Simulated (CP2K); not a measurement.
# HI (hydrogen iodide) at PM6

Aim: the vertical electron affinity of HI (hydrogen iodide) at PM6, from 2 runs. 

The calculation is run with CP2K 2026.2.

10 further runs of the same task are left out: 8 that didn't finish, 2 set aside as unsound or not needed.

**What was measured.**

NIST CCCBDB quotes, for the gas: dipole moment 0.45 D.

The runs below are set against these values where they give the same quantity.

### 1 The structure to begin with

HI: 2 atoms, total charge 0, spin state singlet. SMILES: `I`. The coordinates come from a PBE0-D4/def2-TZVP relaxation.

Bond lengths: I1–H2 1.610 Å.

### 2 A single-point energy at PM6

qs.inp

```
&GLOBAL
  PROJECT_NAME qs
  RUN_TYPE ENERGY
  PRINT_LEVEL MEDIUM
&END GLOBAL

&FORCE_EVAL
  METHOD QUICKSTEP
  &DFT
    CHARGE 0
    MULTIPLICITY 1
    &QS
      METHOD PM6
      EPS_DEFAULT 1.0E-10
      &SE
        &COULOMB
          CUTOFF [angstrom] 50
          RC_RANGE [angstrom] 0
        &END COULOMB
        &EXCHANGE
          CUTOFF [angstrom] 50
          RC_RANGE [angstrom] 0
        &END EXCHANGE
      &END SE
    &END QS
    &POISSON
      PERIODIC NONE
      POISSON_SOLVER ANALYTIC
    &END POISSON
    &SCF
      SCF_GUESS ATOMIC
      EPS_SCF 1.0E-07
      MAX_SCF 30
      &OT ON
        MINIMIZER DIIS
        PRECONDITIONER FULL_ALL
      &END OT
      &OUTER_SCF
        EPS_SCF 1.0E-07
        MAX_SCF 10
      &END OUTER_SCF
    &END SCF
    &PRINT
      &MOMENTS
        PERIODIC F
        REFERENCE COM
        MAX_MOMENT 1
      &END MOMENTS
      &MO_CUBES
        NLUMO 3
        NHOMO -1
        WRITE_CUBE F
      &END MO_CUBES
      &HIRSHFELD OFF
      &END HIRSHFELD
    &END PRINT
  &END DFT
  &SUBSYS
    &CELL
      ABC [angstrom] 13.4 12.5 12.7
      PERIODIC NONE
    &END CELL
    &COORD
      UNIT bohr
      I     -1.2923837     0.4644947    -0.6542232
      H      1.2923837    -0.4644947     0.6542232
    &END COORD
    &TOPOLOGY
      &CENTER_COORDINATES
      &END CENTER_COORDINATES
    &END TOPOLOGY
  &END SUBSYS
&END FORCE_EVAL
```

Launch:

```console
$ OMP_NUM_THREADS=1 cp2k.psmp -i qs.inp -o qs.out
```

What it wrote:

```text
CP2K| version string:                                       CP2K version 2026.2
[...]
 GLOBAL| Method name                                                        CP2K
[...]
 GLOBAL| Run type                                                         ENERGY
[...]
                             - Atoms:                                          2
[...]
                             - Spherical basis functions:                     10
[...]
 Number of electrons:                                                          8
[...]
     1 OT DIIS     0.15E+00    0.0     0.49762055        -9.0961974613 -9.10E+00
[...]
    14 OT DIIS     0.15E+00    0.0     0.00000006        -9.6520022781 -2.34E-13
  *** SCF run converged in    14 steps ***
  Core-core repulsion energy [eV]:                             48.72485149175102
  Core Hamiltonian energy [eV]:                              -429.46644056490737
  Two-electron integral energy [eV]:                          236.19450019766296
  Electronic energy [eV]:                                    -311.36919046607591
  Total energy [eV]:                                         -262.64433897432485
  Atomic reference energy [eV]:                               262.74157114027963
  Heat of formation [kcal/mol]:                                 2.24222719144981
[...]
 SE_DIPOLE| Moment [Debye]         -0.85745380       0.30817683      -0.43405537
 SE_DIPOLE| Derivative [a.u.]       0.00000000       0.00000000       0.00000000
 *** WARNING in qs_scf_post_se.F:140 :: Printing of MO cube files not ***
 *** implemented for Semi-Empirical method.                           ***
 ENERGY| Total FORCE_EVAL ( QS ) energy [hartree]             -9.652002278121680
[...]
```

It took 0.31 s on 1 thread of Arm Neoverse V2, shared host.

### 3 The doublet anion at the same level

calc.inp

```
&GLOBAL
  PROJECT calc
  RUN_TYPE ENERGY
  PRINT_LEVEL MEDIUM
&END GLOBAL

&FORCE_EVAL
  METHOD QS
  &DFT
    CHARGE -1
    MULTIPLICITY 2
    UKS T
    &QS
      METHOD PM6
      EPS_DEFAULT 1.0E-10
      &SE
        &COULOMB
          CUTOFF [angstrom] 50
          RC_RANGE [angstrom] 0
        &END COULOMB
        &EXCHANGE
          CUTOFF [angstrom] 50
          RC_RANGE [angstrom] 0
        &END EXCHANGE
      &END SE
    &END QS
    &POISSON
      PERIODIC NONE
      POISSON_SOLVER ANALYTIC
    &END POISSON
    &SCF
      SCF_GUESS ATOMIC
      EPS_SCF 1.0E-07
      MAX_SCF 30
      &OT
        MINIMIZER DIIS
        PRECONDITIONER FULL_ALL
      &END OT
      &OUTER_SCF
        EPS_SCF 1.0E-07
        MAX_SCF 10
      &END OUTER_SCF
    &END SCF
    &PRINT
      &MOMENTS
        PERIODIC F
        REFERENCE COM
        MAX_MOMENT 1
      &END MOMENTS
      &MO_CUBES
        NLUMO 3
        NHOMO -1
        WRITE_CUBE F
      &END MO_CUBES
      &HIRSHFELD OFF
      &END HIRSHFELD
    &END PRINT
  &END DFT
  &SUBSYS
    &CELL
      ABC 13.4 12.5 12.7
      PERIODIC NONE
    &END CELL
    &COORD
      UNIT bohr
      I     -1.2923837     0.4644947    -0.6542232
      H      1.2923837    -0.4644947     0.6542232
    &END COORD
    &TOPOLOGY
      &CENTER_COORDINATES
      &END CENTER_COORDINATES
    &END TOPOLOGY
  &END SUBSYS
&END FORCE_EVAL
```

Launch:

```console
$ OMP_NUM_THREADS=1 cp2k.psmp -i calc.inp -o calc.out
```

What it wrote:

```text
CP2K| version string:                                       CP2K version 2026.2
[...]
 GLOBAL| Method name                                                        CP2K
[...]
 GLOBAL| Run type                                                         ENERGY
[...]
                             - Atoms:                                          2
[...]
                             - Spherical basis functions:                     10
[...]
 Number of electrons:                                                          5
[...]
     1 OT DIIS     0.15E+00    0.0     0.15583054        -9.1366975618 -9.14E+00
[...]
    17 OT DIIS     0.15E+00    0.0     0.00000009        -9.6421628762 -3.61E-13
  *** SCF run converged in    17 steps ***
  Core-core repulsion energy [eV]:                             48.72485149175102
  Core Hamiltonian energy [eV]:                              -461.40618629628796
  Two-electron integral energy [eV]:                          300.60947914532449
  Electronic energy [eV]:                                    -311.10144672362577
  Total energy [eV]:                                         -262.37659523187472
  Atomic reference energy [eV]:                               262.74157114027963
  Heat of formation [kcal/mol]:                                 8.41654506010313
[...]
 SE_DIPOLE| Moment [Debye]          1.67192169      -0.60090389       0.84635053
 SE_DIPOLE| Derivative [a.u.]       0.00000000       0.00000000       0.00000000
 *** WARNING in qs_scf_post_se.F:140 :: Printing of MO cube files not ***
 *** implemented for Semi-Empirical method.                           ***
 ENERGY| Total FORCE_EVAL ( QS ) energy [hartree]             -9.642162876205866
[...]
```

It took 0.41 s on 1 thread of Arm Neoverse V2, shared host.

### 4 Results

Level: PM6.

| quantity | value |
| --- | --- |
| singlet HI: total energy | -9.65200 Eh |
| singlet HI: dipole moment | 1.01 D |
| singlet HI: heat of formation | 2.2 kcal/mol |
| doublet anion: total energy | -9.64216 Eh |
| doublet anion: heat of formation | 8.4 kcal/mol |
| vertical electron affinity (to the doublet anion) | -0.268 eV |

The anion lies 0.27 eV (6.2 kcal/mol) above the neutral: the electron isn't bound at this level. The measured dipole moment is 0.45 D (NIST CCCBDB); the computed value is 0.56 D (124 %) too high.
